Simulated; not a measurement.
# SiGeN (doublet): one geometry, many settings, part 2 of 2

Gaussian basis; the settings change from run to run. The steps go on from the part before.

### 4 BCCD/def2-SVP

in.yaml reads:

```yaml
crystal:
  periodic: [false, false, false]
  atoms:
    - {symbol: Ge, position_ang: [0.000000, 0.000000, 2.097500]}
    - {symbol: Si, position_ang: [0.000000, 0.000000, -0.218800]}
    - {symbol: N, position_ang: [0.000000, 0.000000, -1.878700]}
basis:
  gaussian: {orbitals: def2-SVP}
magnetization: {spin_polarized: true, initial_magnetization: 1}
hamiltonian: {xc: {name: r2SCAN}}
correlation: {method: bccd, electrons: outside_noble_gas}
scf: {lower_state_search: light}
output: {forces: true}
```

The run is started by

```bash
dft run in.yaml --threads 1 --pin off --events-out ev --progress --plain --max-ram 2393MiB
```

Log:

```text
Functional definition: r2SCAN
  name "r2SCAN"
  cite "Furness, Kaplan, Ning, Perdew & Sun, J. Phys. Chem. Lett. 11, 8208 (2020) doi:10.1021/acs.jpclett.0c02405"
  cite "Furness, Kaplan, Ning, Perdew & Sun, J. Phys. Chem. Lett. 11, 9248 (2020) doi:10.1021/acs.jpclett.0c03077"
  parent r2scan
  parameter k0 = 0.174
  parameter k1 = 0.065
  parameter a1 = 4.9479
  exchange = r2scan_x(k0 = k0, k1 = k1, a1 = a1)
  correlation = r2scan_c
622 factors; integrals over basis functions are off by at most 7.5e-4 eV
mean field evaluation 1: about -65848.0988 eV, gradient 6.0e1 eV
mean field evaluation 2: about -65848.1033 eV, gradient 6.0e1 eV
mean field evaluation 4: about -65862.3138 eV, gradient 3.5e1 eV
mean field evaluation 8: about -65869.0468 eV, gradient 2.5e0 eV
mean field evaluation 16: about -65869.0953 eV, gradient 8.0e-2 eV
mean field evaluation 32: about -65868.2032 eV, gradient 3.2e0 eV
mean field evaluation 64: about -65867.6677 eV, gradient 4.8e0 eV
mean field evaluation 96: about -65867.1538 eV, gradient 9.7e-4 eV
mean field evaluation 128: about -65867.8815 eV, gradient 8.3e-1 eV
mean field evaluation 160: about -65869.1427 eV, gradient 6.9e-1 eV
mean field evaluation 192: about -65868.7563 eV, gradient 4.2e0 eV
mean field evaluation 224: about -65833.4322 eV, gradient 3.4e1 eV
mean field -65869.16941614 eV, -2420.6473283166 hartree, gradient 2.6e-6 eV, S^2 1.184995; 17 other end points of the search recorded, 0 dependent functions left out
20 core orbitals not correlated: weight in the atoms' cores, before any rotation towards them, 0.999 or more for the frozen orbitals, at most 0.000 for the correlated occupied ones
reference -65801.45467901 eV, -2418.1588576255 hartree; 7, 6 occupied and 37, 38 virtual orbitals, 622 factors
second order -9.51164506 eV of doubles, -0.61046929 eV of singles
cycle   1  -8.61787657 eV  change     1.5e0 eV  update   2.4e-1
cycle   2  -9.40909670 eV  change   -7.9e-1 eV  update   1.3e-1
cycle   3  -9.53372025 eV  change   -1.2e-1 eV  update   4.2e-2
cycle   4  -9.59974325 eV  change   -6.6e-2 eV  update   3.1e-2
cycle   5  -9.62183728 eV  change   -2.2e-2 eV  update   2.2e-2
cycle   6  -9.64580687 eV  change   -2.4e-2 eV  update   2.0e-2
cycle   7  -9.63173799 eV  change    1.4e-2 eV  update   1.6e-2
cycle   8  -9.62321235 eV  change    8.5e-3 eV  update   1.2e-2
cycle   9  -9.63024827 eV  change   -7.0e-3 eV  update   8.8e-3
cycle  10  -9.58648933 eV  change    4.4e-2 eV  update   6.8e-3
cycle  11  -9.62520883 eV  change   -3.9e-2 eV  update   3.8e-3
cycle  12  -9.60518687 eV  change    2.0e-2 eV  update   5.5e-3
cycle  13  -9.59001348 eV  change    1.5e-2 eV  update   3.2e-3
cycle  14  -9.59138649 eV  change   -1.4e-3 eV  update   1.6e-3
cycle  15  -9.58643078 eV  change    5.0e-3 eV  update   1.3e-3
cycle  16  -9.58230397 eV  change    4.1e-3 eV  update   7.1e-4
cycle  17  -9.58459211 eV  change   -2.3e-3 eV  update   4.4e-4
cycle  18  -9.58411795 eV  change    4.7e-4 eV  update   2.7e-4
cycle  19  -9.58354566 eV  change    5.7e-4 eV  update   1.9e-4
cycle  20  -9.58354900 eV  change   -3.3e-6 eV  update   1.1e-4
cycle  21  -9.58363994 eV  change   -9.1e-5 eV  update   5.5e-5
cycle  22  -9.58357104 eV  change    6.9e-5 eV  update   2.7e-5
cycle  23  -9.58356468 eV  change    6.4e-6 eV  update   1.3e-5
cycle  24  -9.58355853 eV  change    6.2e-6 eV  update   8.0e-6
cycle  25  -9.58355706 eV  change    1.5e-6 eV  update   4.9e-6
cycle  26  -9.58356149 eV  change   -4.4e-6 eV  update   4.0e-6
cycle  27  -9.58356697 eV  change   -5.5e-6 eV  update   3.4e-6
cycle  28  -9.58357154 eV  change   -4.6e-6 eV  update   2.5e-6
cycle  29  -9.58357288 eV  change   -1.3e-6 eV  update   1.3e-6
cycle  30  -9.58357455 eV  change   -1.7e-6 eV  update   7.2e-7
cycle  31  -9.58357433 eV  change    2.2e-7 eV  update   3.9e-7
WARN: the results are in doubt because among natural orbitals full CI differs from the method by -0.295 eV
the calculation of the forces begins
Total energy: -65811.03825333 eV, -2418.5110474861 hartree
Atom 0 at     0.000000     0.000000     2.097500 Å, force    -0.000000     0.000000     0.701949 eV/Å
Atom 1 at     0.000000     0.000000    -0.218800 Å, force     0.000000     0.000000    -2.634955 eV/Å
Atom 2 at     0.000000     0.000000    -1.878700 Å, force    -0.000000    -0.000000     1.933006 eV/Å
Dipole moment:     0.000000    -0.000000     0.999447 e Å
In doubt: among natural orbitals full CI differs from the method by -0.295 eV
```

Wall time 79 s (1 thread of Arm Neoverse V1, shared host).

From the report: ⟨S²⟩ of the determinant 1.185 (pure doublet: 0.75); correlation -9.5836 eV; largest double amplitude 0.10. Mind the lines of doubt at the end of the log.

### 5 CISD/pcseg-2

in.yaml reads:

```yaml
crystal:
  periodic: [false, false, false]
  atoms:
    - {symbol: Ge, position_ang: [0.000000, 0.000000, 2.097500]}
    - {symbol: Si, position_ang: [0.000000, 0.000000, -0.218800]}
    - {symbol: N, position_ang: [0.000000, 0.000000, -1.878700]}
basis:
  gaussian: {orbitals: pcseg-2}
magnetization: {spin_polarized: false, initial_magnetization: 1}
correlation: {active_space: {ras: {orbitals: [6, 1, 80], electrons: 13, max_holes: 2, max_particles: 2}, fixed_orbitals: true}}
```

The command is unchanged.

Log:

```text
Functional definition: HF
  name "HF"
  cite "Fock, Z. Phys. 61, 126 (1930) doi:10.1007/BF01340294"
  parent pbe
  exchange = exact_x
  correlation = 0
708 factors; integrals over basis functions are off by at most 9.4e-4 eV
mean field evaluation 1: about -65801.5487 eV, gradient 6.0e1 eV
mean field evaluation 2: about -65801.5579 eV, gradient 6.0e1 eV
mean field evaluation 4: about -65812.0555 eV, gradient 1.4e1 eV
mean field evaluation 8: about -65813.4552 eV, gradient 1.1e0 eV
mean field evaluation 16: about -65813.5437 eV, gradient 1.9e-6 eV
mean field evaluation 32: about -65812.9826 eV, gradient 1.9e0 eV
mean field evaluation 64: about -65813.5435 eV, gradient 1.1e-1 eV
mean field evaluation 96: about -65812.1008 eV, gradient 2.9e-6 eV
mean field evaluation 128: about -65812.3635 eV, gradient 1.3e1 eV
mean field evaluation 160: about -65810.9518 eV, gradient 4.8e0 eV
mean field evaluation 192: about -65813.7897 eV, gradient 3.9e-1 eV
mean field -65813.78971273 eV, -2418.6121617538 hartree, gradient 1.4e-6 eV, S^2 0.750000; 14 other end points of the search recorded, 0 dependent functions left out
reference -65813.78971273 eV, -2418.6121617538 hartree; 27, 26 occupied and 80, 81 virtual orbitals, 708 factors
state -65822.88147228 eV, -2418.9462777547 hartree
Total energy: -65822.88147228 eV, -2418.9462777547 hartree
```

Run time: 70 s. Hardware: 1 thread of Arm Neoverse V1, shared host; peak memory 0.4 GiB.

From the report: 157,963 determinants.

### 6 CASSCF(3,8)/cc-pVDZ

in.yaml reads:

```yaml
crystal:
  periodic: [false, false, false]
  atoms:
    - {symbol: Ge, position_ang: [0.000000, 0.000000, 2.097500]}
    - {symbol: Si, position_ang: [0.000000, 0.000000, -0.218800]}
    - {symbol: N, position_ang: [0.000000, 0.000000, -1.878700]}
basis:
  gaussian: {orbitals: cc-pVDZ}
magnetization: {spin_polarized: false, initial_magnetization: 1}
correlation: {active_space: {window: {electrons: 3, orbitals: 8}, states: [{multiplicity: 2, weights: [1, 1, 0.5, 1]}, {multiplicity: 4, weights: [1]}], root: 2}}
output: {forces: true}
```

The command is unchanged.

Log:

```text
Functional definition: HF
  name "HF"
  cite "Fock, Z. Phys. 61, 126 (1930) doi:10.1007/BF01340294"
  parent pbe
  exchange = exact_x
  correlation = 0
1114 factors; integrals over basis functions are off by at most 2.0e-7 eV
mean field evaluation 1: about -65800.9915 eV, gradient 5.5e1 eV
mean field evaluation 2: about -65800.9957 eV, gradient 5.5e1 eV
mean field evaluation 4: about -65810.7353 eV, gradient 1.1e1 eV
mean field evaluation 8: about -65811.7966 eV, gradient 9.1e-1 eV
mean field evaluation 16: about -65811.8735 eV, gradient 2.5e-6 eV
mean field evaluation 32: about -65812.0715 eV, gradient 9.6e-6 eV
mean field evaluation 64: about -65811.6228 eV, gradient 3.3e0 eV
mean field evaluation 96: about -65812.0725 eV, gradient 1.4e-1 eV
mean field evaluation 128: about -65811.2425 eV, gradient 3.1e-1 eV
mean field evaluation 160: about -65807.0641 eV, gradient 8.5e0 eV
mean field evaluation 192: about -65811.8728 eV, gradient 1.4e-1 eV
mean field -65812.07151616 eV, -2418.5490191945 hartree, gradient 2.6e-6 eV, S^2 0.750000; 13 other end points of the search recorded, 0 dependent functions left out
reference -65812.07151616 eV, -2418.5490191945 hartree; 27, 26 occupied and 32, 33 virtual orbitals, 1114 factors
state -65813.40549414 eV, -2418.5980419813 hartree
state -65812.87703254 eV, -2418.5786213756 hartree
state -65812.24564500 eV, -2418.5554183113 hartree
state -65811.71045663 eV, -2418.5357505015 hartree
state -65812.80809516 eV, -2418.5760879735 hartree
1 active orbitals were swapped for others, from the solution at -65812.64649832 eV, -2418.5701493991 hartree to that at -65812.64975577 eV, -2418.5702691084 hartree; typed "places" are swapped only where nearly empty or full, and so, without "given_window_search", are "orbital_numbers", "shells" and a window whose orbitals a file names under [Active]
the calculation of the forces begins
Total energy: -65812.24564500 eV, -2418.5554183113 hartree
Atom 0 at     0.000000     0.000000     2.097500 Å, force    -0.000000    -0.000000     0.446032 eV/Å
Atom 1 at     0.000000     0.000000    -0.218800 Å, force    -0.000000    -0.000000    -1.318257 eV/Å
Atom 2 at     0.000000     0.000000    -1.878700 Å, force     0.000000     0.000000     0.872226 eV/Å
Dipole moment:     0.000000     0.000000     0.655023 e Å
```

Wall time 81 s (1 thread of Arm Neoverse V1, shared host).

From the report: 224 determinants; active occupations (of the averaged states) 1.29, 0.91, 0.70, 0.07, 0.03, 0.00, 0.00, 0.00.

### 7 All runs side by side

 † marks a result that the program doubts.

```csv
level,correlated,functions,energy (eV),time
BCCD(T) on UHF/STO-3G †,all,32,-65064.8785,96 s
CCSD on ROHF/cc-pVDZ †,valence,59,-65822.1896,22 s
BCCD/def2-SVP (on r2SCAN orbitals) †,outside noble gas,64,-65811.0383,79 s
CISD/pcseg-2,outside noble gas,107,-65822.8815,70 s
"CASSCF(3,8)/cc-pVDZ (excited root 2 of an average)",,59,-65812.2456,81 s
```

### 8 Results

What follows sums up all 2 parts.

| quantity | value |
| --- | --- |
| runs | 5 |
| quickest | CCSD on ROHF/cc-pVDZ †, 22 s |
| slowest | BCCD(T) on UHF/STO-3G †, 96 s |

Total energies in different bases, with other cores or another treatment of relativity can't be set against each other. BCCD(T) on UHF/STO-3G † took 4 times as long as CCSD on ROHF/cc-pVDZ †; the jobs differ in more than the method.
